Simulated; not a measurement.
**MgSnN: a trial structure relaxed**

The task: take a trial cell of MgSnN to zero force and stress.

Computed with an electronic-structure code (DFT PBE, scalar-relativistic, plane waves, PAW, unless a step's input says otherwise).

### Step 1. The system as given

The structure is hexagonal, space group P-6m2 (No. 187). The conventional cell has a = 3.854 Å, b = 3.854 Å, c = 4.043 Å, α = 90.00°, β = 90.00°, γ = 120.00°. Around Mg (site symmetry -6m2) lie 6 Sn at 3.01 Å and 6 N at 3.01 Å. Sn (site symmetry -6m2) has 3 N at 2.23 Å as nearest neighbours. Around N (site symmetry -6m2) lie 3 Sn at 2.23 Å and 6 Mg at 3.01 Å.

Coordinates:

```
CELL_PARAMETERS angstrom
3.85447 0.00000 0.00000
-1.92723 3.33807 0.00000
0.00000 0.00000 4.04257
ATOMIC_POSITIONS crystal
Mg 0.66667 0.33333 0.00000
Sn 0.33333 0.66667 0.50000
N 0.00000 0.00000 0.50000
```

A structure generator made this guess: species swapped into a database cell of EuPPt (P-6m2, No. 187), with Mg on the Eu sites, Sn on the P sites and N on the Pt sites. Lengths come from tabulated atomic sizes and are only a guess.

### Step 2. Probe: one point on a coarse mesh

input.yaml reads:

```yaml
crystal:
  lattice:
    - [3.85446585, 0.0, 0.0]
    - [-1.92723292, 3.33806534, 0.0]
    - [0.0, 0.0, 4.04257104]
  atoms:
    - { symbol: Mg, position: [0.66666667, 0.33333333, 0.0] }
    - { symbol: Sn, position: [0.33333333, 0.66666667, 0.5] }
    - { symbol: "N", position: [0.0, 0.0, 0.5] }
basis:
  ecutwfc: 420
kpoints:
  mp_grid: { grid: [6, 6, 4] }
hamiltonian:
  xc: pbe
scf:
  occupations: { method: gaussian, width: 0.1 }
  lower_state_search: "off"
output:
  forces: true
  stress: true
  eigenvalues: true
```

Run with:

```bash
$ dft run input.yaml --threads 1 --pin off --max-ram 2560MiB --backend cpu --events-out ev --progress --plain --runs-dir out
```

Output (excerpt; [...] marks lines left out):

```text
Warning: RAYON_NUM_THREADS=1 ignored (pool sized by the plan → 1); use --threads N
[...]
Pseudopotentials: kind: paw
Pseudopotential: Mg, paw, valence charge 10, recommended cutoff 420 eV (normal), Mg.paw
Pseudopotential: Sn, paw, valence charge 14, recommended cutoff 420 eV (normal), Sn.paw
Pseudopotential: N, paw, valence charge 5, recommended cutoff 420 eV (normal), N.paw
Functional definition: PBE
[...]
Crystal: 3 atoms, lattice volume = 52.014 Å³
Basis set: ecut = 420 eV, 1021 PW (Γ), exchange–correlation on 54×54×60 points (8 copies of the dense FFT grid, shifted against one another)
Bands: 19, of which v1, the nominal top of the filled ones, is band 15 counted from 1 (14 counted from 0)
Symmetry: 12 space group operations
Space group: P-6m2 (ITA 187), of the structure as read, at distance tolerance 3.7e-5 Å
k-points: 21 of 144 (time reversal used)
[...]
SCF iter   1: F=—  HF=-8330.080186 eV  |F-HF|=—  |Δ(HF+E_count)|=         —  Δρ=2.55e-3  dr2=3.16e-3  ethr=1.77e-3  ⟨swp⟩=6.0  Hψ=1977  notcnv=0
[...]
SCF iter   7: F=-8330.078923 eV  HF=-8330.078923 eV  |F-HF|=4.68e-9  |Δ(HF+E_count)|=   6.86e-9  Δρ=4.68e-6  dr2=9.87e-9  ethr=3.45e-10  ⟨swp⟩=6.6  Hψ=1759  notcnv=0
[...]
SCF converged after 7 iterations
Free energy (F): -8330.078923 eV
[...]
E sigma→0 (E₀):  -8330.075562 eV
Entropy (-TS):   -0.006722 eV (-2.241 meV/atom)
Fermi energy:    10.081350 eV
[...]
--- Forces (eV/Å), atoms counted from 1 ---
  atom   1  Mg     0.00000000     0.00000000     0.00000000
  atom   2  Sn    -0.00000000    -0.00000000     0.00000000
  atom   3  N      0.00000000    -0.00000000     0.00000000
[...]
--- Stress (GPa, compression-positive) ---
        6.292297      -0.000000       0.000000
       -0.000000       6.292297       0.000000
        0.000000       0.000000       3.539732
  P = ⅓ Tr σ = 5.3748 GPa (53.748 kbar)
--- Band table (eV; the first three rows and the last of 21) ---
  k-point 0: bands = ["-67.0873", "-33.8560", "-33.8360", "-33.8360", "-11.8541", "-11.8198", "-11.8198", "-11.7425", "-11.7425", "-5.5337", "3.9853", "6.0735", "6.5265", "6.5265", "11.4744", "12.4586", "12.4586", "12.9836", "15.1030"]
[...]
```

Run time: 2.1 s. Hardware: 1 thread of Arm Neoverse V2, shared host; peak memory 0.3 GiB.

The probe gives pressure 5.4 GPa, largest force 0.00 eV/Å, gap on this mesh none (metal). A cheap, loose relaxation comes first.

### Step 3. A loose first relaxation

input.yaml: that of step 2 with these lines changed.

```diff
@@ -22 +22,6 @@
   eigenvalues: true
+relax:
+  adjacent_minimum: "off"
+  f_tol: 0.04
+  max_steps: 70
+  cell: { stress_tol: 0.4 }
```

Run with:

```bash
$ dft run input.yaml --threads 1 --pin off --max-ram 2560MiB --backend cpu --events-out ev --progress --plain --runs-dir out
```

Output:

```text
Warning: RAYON_NUM_THREADS=1 ignored (pool sized by the plan → 1); use --threads N
Engine: dft, aarch64-unknown-linux-gnu
[... 5 set-up lines as earlier in the session ...]
  parameter kappa = 0.804
  parameter beta = 0.06672455060314922
  exchange = pbe_x(kappa = kappa, mu = beta*pi^2/3)
  correlation = pbe_c(beta = beta)
Crystal: 3 atoms, lattice volume = 52.014 Å³
Basis set: ecut = 420 eV, 1021 PW (Γ), exchange–correlation on 54×54×60 points (8 copies of the dense FFT grid, shifted against one another)
Bands: 19, of which v1, the nominal top of the filled ones, is band 15 counted from 1 (14 counted from 0)
[... 2 set-up lines as earlier in the session ...]
k-points: 21 of 144 (time reversal used)
Non-local potential: Mg, projectors of the file, l = 0: 3, l = 1: 2, l = 2: 1
Non-local potential: Sn, projectors of the file, l = 0: 2, l = 1: 2, l = 2: 2, l = 3: 2
Non-local potential: N, projectors of the file, l = 0: 2, l = 1: 2, l = 2: 1
PAW form: soft (Blöchl's): semilocal exchange-correlation on the pseudo side does not see the compensation charge
PAW one-centre angular grid: Mg, 110 points (default); XC on 64 Gauss nodes
PAW one-centre angular grid: Sn, 590 points (default); XC on 64 Gauss nodes
PAW one-centre angular grid: N, 110 points (default); XC on 64 Gauss nodes
Initial density: superposition of atomic densities (neutral atoms: chi_scale 0, normalization atom), corrected by the library's trained network
Initial wavefunctions: pseudopotential atomic-orbital guess
Functional: x = pbe(κ = 0.804, μ = 0.2195149727645171), c = pbe(β = 0.06672455060314922)
SCF iter   1: F=—  HF=-8330.080186 eV  |F-HF|=—  |Δ(HF+E_count)|=         —  Δρ=2.55e-3  dr2=3.16e-3  ethr=1.77e-3  ⟨swp⟩=6.0  Hψ=1977  notcnv=0
preconditioner: auto → Kerker (q_TF=auto, 2.475 Å⁻¹)  [metal: Δε(μ)=0.038 eV  Ē_g=16.902 eV  σ=0.100 eV  W_gap=0.21  n_scr=20 (ndim 8)  ℏωp=23.6 eV  f_vac=0.000  D(μ)=1.24/eV (n_scr^D=8)]
SCF iter   2: F=—  HF=-8330.079128 eV  |F-HF|=—  |Δ(HF+E_count)|=   1.06e-3  Δρ=1.50e-3  dr2=1.24e-3  ethr=1.09e-5  ⟨swp⟩=2.0  Hψ=691  notcnv=0
SCF iter   3: F=—  HF=-8330.079020 eV  |F-HF|=—  |Δ(HF+E_count)|=   1.07e-4  Δρ=5.20e-4  dr2=2.26e-4  ethr=4.27e-6  ⟨swp⟩=2.8  Hψ=632  notcnv=0
SCF iter   4: F=—  HF=-8330.078948 eV  |F-HF|=—  |Δ(HF+E_count)|=   7.22e-5  Δρ=3.03e-4  dr2=5.32e-5  ethr=7.80e-7  ⟨swp⟩=2.7  Hψ=623  notcnv=0
SCF iter   5: F=—  HF=-8330.078926 eV  |F-HF|=—  |Δ(HF+E_count)|=   2.20e-5  Δρ=1.27e-4  dr2=5.41e-6  ethr=1.83e-7  ⟨swp⟩=2.0  Hψ=613  notcnv=0
SCF iter   6: F=—  HF=-8330.078923 eV  |F-HF|=—  |Δ(HF+E_count)|=   2.74e-6  Δρ=2.80e-5  dr2=3.92e-7  ethr=1.87e-8  ⟨swp⟩=2.0  Hψ=587  notcnv=0
SCF iter   7: F=-8330.078923 eV  HF=-8330.078923 eV  |F-HF|=4.67e-9  |Δ(HF+E_count)|=   6.60e-9  Δρ=4.68e-6  dr2=9.86e-9  ethr=3.45e-10  ⟨swp⟩=6.6  Hψ=1759  notcnv=0
SCF 1 converged in 7 iterations: F = -8330.078923 eV  dr2 = 9.86e-9
relax step   1: F+E_penalty+E_count = -8330.07892323 eV  Δ(F+E_penalty+E_count) = +0.000e0 eV  max|allowed force component| = 9.869e-17 eV/Å  Δτ_max = 0.0000 Å  P = +5.375 GPa  Ω = 52.014 Å³  (7 SCF iters, dr2 threshold 1.00e-7 eV, accepted)
Crystal: 3 atoms, lattice volume = 56.533 Å³
Basis set: ecut = 420 eV, 1119 PW (Γ), exchange–correlation on 54×54×60 points (8 copies of the dense FFT grid, shifted against one another)
Initial density: handed on by an earlier stage of this run
Initial wavefunctions: those handed on with the density
iter 1 solved again at ethr=6.42e-5 eV; its pass at ethr=3.10e-3 eV (dr2=1.86e-2 eV) is discarded
SCF iter   1: F=—  HF=-8330.126951 eV  |F-HF|=—  |Δ(HF+E_count)|=         —  Δρ=5.55e-3  dr2=1.96e-2  ethr=6.42e-5  ⟨swp⟩=2.2  Hψ=2480  notcnv=0
preconditioner: auto → Resta (q_TF=auto, 2.441 Å⁻¹)  ε∞=2.9  [insulator: Δε(μ)=0.198 eV  Ē_g=16.537 eV  σ=0.100 eV  W_gap=0.77  n_scr=20 (ndim 8)  ℏωp=22.6 eV  f_vac=0.000  D(μ)=1.02/eV (n_scr^D=2)  ε∞_Penn≈2.9]
SCF iter   2: F=—  HF=-8330.123187 eV  |F-HF|=—  |Δ(HF+E_count)|=   3.76e-3  Δρ=2.61e-3  dr2=4.42e-3  ethr=6.42e-5  ⟨swp⟩=1.1  Hψ=401  notcnv=0
SCF iter   3: F=—  HF=-8330.122541 eV  |F-HF|=—  |Δ(HF+E_count)|=   6.46e-4  Δρ=4.43e-4  dr2=9.56e-5  ethr=1.52e-5  ⟨swp⟩=2.0  Hψ=504  notcnv=0
SCF iter   4: F=—  HF=-8330.122546 eV  |F-HF|=—  |Δ(HF+E_count)|=   4.73e-6  Δρ=2.01e-4  dr2=2.44e-5  ethr=3.30e-7  ⟨swp⟩=2.0  Hψ=571  notcnv=0
SCF iter   5: F=—  HF=-8330.122544 eV  |F-HF|=—  |Δ(HF+E_count)|=   2.41e-6  Δρ=6.19e-5  dr2=2.01e-6  ethr=8.41e-8  ⟨swp⟩=2.6  Hψ=556  notcnv=0
SCF iter   6: F=-8330.122544 eV  HF=-8330.122544 eV  |F-HF|=9.98e-8  |Δ(HF+E_count)|=   9.45e-8  Δρ=1.48e-5  dr2=1.35e-7  ethr=1.03e-9  ⟨swp⟩=6.3  Hψ=1800  notcnv=0
SCF 2 converged in 6 iterations: F = -8330.122544 eV  dr2 = 1.35e-7
relax step   2: F+E_penalty+E_count = -8330.12254362 eV  Δ(F+E_penalty+E_count) = -4.362e-2 eV  max|allowed force component| = 3.886e-16 eV/Å  Δτ_max = 0.0000 Å  P = -1.101 GPa  Ω = 56.533 Å³  energy of the carried Pulay correction = -5.993e-3 eV  (6 SCF iters, dr2 threshold 3.00e-7 eV, accepted)
Crystal: 3 atoms, lattice volume = 55.557 Å³
Basis set: ecut = 420 eV, 1105 PW (Γ), exchange–correlation on 54×54×60 points (8 copies of the dense FFT grid, shifted against one another)
iter 1 solved again at ethr=4.31e-7 eV; its pass at ethr=3.10e-3 eV (dr2=1.25e-4 eV) is discarded
SCF iter   1: F=—  HF=-8330.128076 eV  |F-HF|=—  |Δ(HF+E_count)|=         —  Δρ=6.05e-4  dr2=1.39e-4  ethr=4.31e-7  ⟨swp⟩=2.0  Hψ=2582  notcnv=0
preconditioner: auto → Resta (q_TF=auto, 2.448 Å⁻¹)  ε∞=2.9  [insulator: Δε(μ)=0.146 eV  Ē_g=16.569 eV  σ=0.100 eV  W_gap=0.66  n_scr=20 (ndim 8)  ℏωp=22.8 eV  f_vac=0.000  D(μ)=0.98/eV (n_scr^D=2)  ε∞_Penn≈2.9]
SCF iter   2: F=—  HF=-8330.128045 eV  |F-HF|=—  |Δ(HF+E_count)|=   3.10e-5  Δρ=3.10e-4  dr2=3.77e-5  ethr=4.31e-7  ⟨swp⟩=1.8  Hψ=619  notcnv=0
SCF iter   3: F=—  HF=-8330.128047 eV  |F-HF|=—  |Δ(HF+E_count)|=   1.54e-6  Δρ=4.50e-5  dr2=1.39e-6  ethr=1.30e-7  ⟨swp⟩=2.0  Hψ=509  notcnv=0
iter 4 did not close the SCF: its close was put off for the readings that it lacked (scf_convergence_deferred on its scf_iter line)
SCF iter   4: F=-8330.128047 eV  HF=-8330.128047 eV  |F-HF|=3.76e-8  |Δ(HF+E_count)|=   5.10e-7  Δρ=1.19e-5  dr2=1.25e-7  ethr=4.78e-9  ⟨swp⟩=2.3  Hψ=577  notcnv=0
iter 5 did not close the SCF: its close was put off for the readings that it lacked (scf_convergence_deferred on its scf_iter line)
SCF iter   5: F=-8330.128047 eV  HF=-8330.128047 eV  |F-HF|=5.71e-10  |Δ(HF+E_count)|=   3.13e-9  Δρ=2.36e-6  dr2=2.12e-9  ethr=4.33e-10  ⟨swp⟩=2.0  Hψ=690  notcnv=0
SCF iter   6: F=-8330.128047 eV  HF=-8330.128047 eV  |F-HF|=5.46e-11  |Δ(HF+E_count)|=  9.68e-10  Δρ=5.09e-7  dr2=1.48e-10  ethr=7.30e-12  ⟨swp⟩=1.1  Hψ=1185  notcnv=0
SCF 3 converged in 6 iterations: F = -8330.128047 eV  dr2 = 1.48e-10
relax step   3: F+E_penalty+E_count = -8330.12804704 eV  Δ(F+E_penalty+E_count) = -5.503e-3 eV  max|allowed force component| = 5.551e-16 eV/Å  Δτ_max = 0.0000 Å  P = -0.063 GPa  Ω = 55.557 Å³  energy of the carried Pulay correction = -4.770e-3 eV  (6 SCF iters, dr2 threshold 3.00e-7 eV, accepted)
Initial wavefunctions: pseudopotential atomic-orbital guess (no wavefunctions were taken with the density)
iter 1 solved again at ethr=1.69e-7 eV; its pass at ethr=3.10e-3 eV (dr2=4.89e-5 eV) is discarded
SCF iter   1: F=—  HF=-8330.134397 eV  |F-HF|=—  |Δ(HF+E_count)|=         —  Δρ=2.74e-4  dr2=9.46e-6  ethr=1.69e-7  ⟨swp⟩=3.0  Hψ=3116  notcnv=0
preconditioner: auto → Resta (q_TF=auto, 2.448 Å⁻¹)  ε∞=2.9  [insulator: Δε(μ)=0.147 eV  Ē_g=16.572 eV  σ=0.100 eV  W_gap=0.67  n_scr=20 (ndim 8)  ℏωp=22.8 eV  f_vac=0.000  D(μ)=0.98/eV (n_scr^D=2)  ε∞_Penn≈2.9]
SCF iter   2: F=—  HF=-8330.134410 eV  |F-HF|=—  |Δ(HF+E_count)|=   1.29e-5  Δρ=1.33e-4  dr2=1.53e-6  ethr=3.26e-8  ⟨swp⟩=2.0  Hψ=502  notcnv=0
SCF iter   3: F=—  HF=-8330.134415 eV  |F-HF|=—  |Δ(HF+E_count)|=   5.27e-6  Δρ=1.72e-5  dr2=3.23e-8  ethr=5.26e-9  ⟨swp⟩=2.0  Hψ=513  notcnv=0
iter 4 did not close the SCF: its close was put off for the readings that it lacked (scf_convergence_deferred on its scf_iter line)
SCF iter   4: F=-8330.134415 eV  HF=-8330.134415 eV  |F-HF|=3.64e-10  |Δ(HF+E_count)|=   1.43e-7  Δρ=2.31e-6  dr2=1.35e-9  ethr=1.11e-10  ⟨swp⟩=2.0  Hψ=617  notcnv=0
iter 5 did not close the SCF: its close was put off for the readings that it lacked (scf_convergence_deferred on its scf_iter line)
SCF iter   5: F=-8330.134415 eV  HF=-8330.134415 eV  |F-HF|=1.27e-11  |Δ(HF+E_count)|=  2.44e-10  Δρ=3.40e-7  dr2=5.29e-11  ethr=4.65e-12  ⟨swp⟩=2.0  Hψ=616  notcnv=0
SCF iter   6: F=-8330.134415 eV  HF=-8330.134415 eV  |F-HF|=0.00e0  |Δ(HF+E_count)|=  2.91e-11  Δρ=4.79e-8  dr2=8.09e-13  ethr=1.00e-12  ⟨swp⟩=2.4  Hψ=1141  notcnv=0
SCF 4 converged in 6 iterations: F = -8330.134415 eV  dr2 = 8.09e-13
relax step   4: F+E_penalty+E_count = -8330.13441530 eV  Δ(F+E_penalty+E_count) = -6.368e-3 eV  max|allowed force component| = 4.811e-16 eV/Å  Δτ_max = 0.0000 Å  P = +0.069 GPa  Ω = 55.557 Å³  stress off target by 1.69e-1 GPa  SCF on the basis re-selected at this cell (its energy is not comparable with the rows above)  (6 SCF iters)
basis re-selected at this cell: Δ(F+E_penalty+E_count) = -6.368e-3 eV, ΔP = +0.132 GPa vs the last step (what re-selecting the basis moved, of the pressure what is left beyond the Pulay correction that the steps carried, after the strain that the cell walked since its last selection, with what the two solves' SCF thresholds leave and, on support functions, any second-order correction that the steps lacked; it is no measure of the basis error at this ecutwfc). This SCF's stress stands 1.69e-1 GPa from its target on what of the cell is left free (relax.cell.stress_tol is 4.00e-1 GPa) and its largest allowed force component is 4.81e-16 eV/Å (relax.f_tol is 4.00e-2 eV/Å): within both
SCF converged after 6 iterations
Free energy (F): -8330.134415 eV
Harris-Foulkes:  -8330.134415 eV  (|F-HF|=0.00e0)
Internal energy: -8330.129523 eV  (E = F + TS)
E sigma→0 (E₀):  -8330.131969 eV
Entropy (-TS):   -0.004892 eV (-1.631 meV/atom)
Fermi energy:    9.117479 eV
--- Per-component energies (eV) ---
  E_band       = -435.612406
  E_kinetic    = 387.145054
  E_local      = -2637.772809  (includes V_loc(G=0)·N_el)
  E_nonlocal   = 110.987086
  E_hartree    = 1158.832674
  E_xc         = -469.707262
  E_vxc        = -207.468760  (∫ρ·V_xc dr)
  E_paw        = -4557.800566  (= ΣΔE_a)
  E_vpaw       = -406.168441  (= ΣTr[D̂ρ^β])
  E_aug_tail   = 0.000078  (compensation charges beyond the density's cutoff)
  E_ewald      = -2321.813778
  E_smearing   = -0.004892  (= −TS)
  E_closure    = 0.000000  (closes the sum)
  Σ components = -8330.134415   (vs F -8330.134415, Δ=0.00e0)
--- Forces (eV/Å), atoms counted from 1 ---
  atom   1  Mg     0.00000000     0.00000000    -0.00000000
  atom   2  Sn    -0.00000000    -0.00000000     0.00000000
  atom   3  N      0.00000000     0.00000000    -0.00000000
  max |Σ_I F_I| component: 3.33e-16 eV/Å
--- Stress (GPa, compression-positive) ---
        0.168768      -0.000000       0.000000
       -0.000000       0.168768      -0.000000
        0.000000      -0.000000      -0.131280
  P = ⅓ Tr σ = 0.0688 GPa (0.688 kbar)
--- Band table (eV; the first three rows and the last of 21) ---
  k-point 0: bands = ["-68.0314", "-34.7965", "-34.7816", "-34.7816", "-12.6372", "-12.6009", "-12.6009", "-12.5514", "-12.5514", "-5.9854", "3.1005", "5.4495", "5.8576", "5.8576", "10.3430", "11.5409", "11.5409", "11.8904", "14.0748"]
  k-point 1: bands = ["-68.0314", "-34.7968", "-34.7816", "-34.7816", "-12.6283", "-12.6007", "-12.6007", "-12.5541", "-12.5541", "-5.8867", "2.9316", "4.8369", "5.9173", "5.9173", "9.7914", "11.9468", "11.9468", "13.7156", "15.0136"]
  k-point 2: bands = ["-68.0314", "-34.7972", "-34.7816", "-34.7816", "-12.6194", "-12.6005", "-12.6005", "-12.5567", "-12.5567", "-5.7819", "2.6439", "4.5329", "5.9789", "5.9789", "9.3691", "12.5619", "12.5619", "15.1864", "15.5800"]
  k-point 20: bands = ["-68.0314", "-34.7969", "-34.7828", "-34.7828", "-12.6296", "-12.5729", "-12.5704", "-12.5565", "-12.5497", "-4.8198", "1.1324", "3.2867", "5.8035", "6.3844", "8.7302", "10.3183", "12.0125", "12.7257", "13.3127"]
--- Relaxed structure (3 steps of the walk, 3 accepted, 1 SCFs on fresh bases) ---
  F+E_penalty+E_count = -8330.13441530 eV   max|allowed force component| = 4.811e-16 eV/Å   (the final SCF, on the basis selected at the relaxed cell)
  cell:  # Å, volume = 55.5572 Å³
    - [3.9334026646748734, -2.9458700774736794e-9, 0.0]
    - [-1.9667013297862384, 3.406426632394779, 0.0]
    - [0.0, 0.0, 4.146417400140191]
  atoms:
    - { symbol: Mg, position: [0.6666666666666665, 0.33333333333333337, 0.0] }
    - { symbol: Sn, position: [0.33333333333333326, 0.6666666666666667, 0.5] }
    - { symbol: N, position: [-1.1664945344841778e-34, -1.6667731299253357e-34, 0.5] }
```

Run time: 9.5 s. Hardware: 1 thread of Arm Neoverse V2, shared host; peak memory 0.32 GiB.

Step by step:

| step | energy from step 1 (eV/cell) | largest force component (eV/Å) | pressure (GPa) | volume (Å³) |
| --- | --- | --- | --- | --- |
| 1 | 0.0000 | 0.0000 | 5.37 | 52.01 |
| 2 | -0.0436 | 0.0000 | -1.10 | 56.53 |
| 3 | -0.0491 | 0.0000 | -0.06 | 55.56 |
| 4 | -0.0555 | 0.0000 | 0.07 | 55.56 |

Step 1 is the start. Step 4 repeats the geometry before it on a plane-wave basis chosen anew for that cell, so its energy need not be comparable with the rows above.

|  | before | after | change |
| --- | --- | --- | --- |
| a (Å) | 3.854 | 3.933 | +2.0 % |
| b (Å) | 3.854 | 3.933 | +2.0 % |
| c (Å) | 4.043 | 4.146 | +2.6 % |
| volume (Å³/atom) | 17.34 | 18.52 | +6.8 % |
| shortest distance (Å) | 2.225 | 2.271 | +2.0 % |
| space group (0.01 Å) | P-6m2 | P-6m2 | same |

Forces and stress were held to the start's 12 operations: a distortion of lower symmetry was not tested.

[end of part 1 of 2]
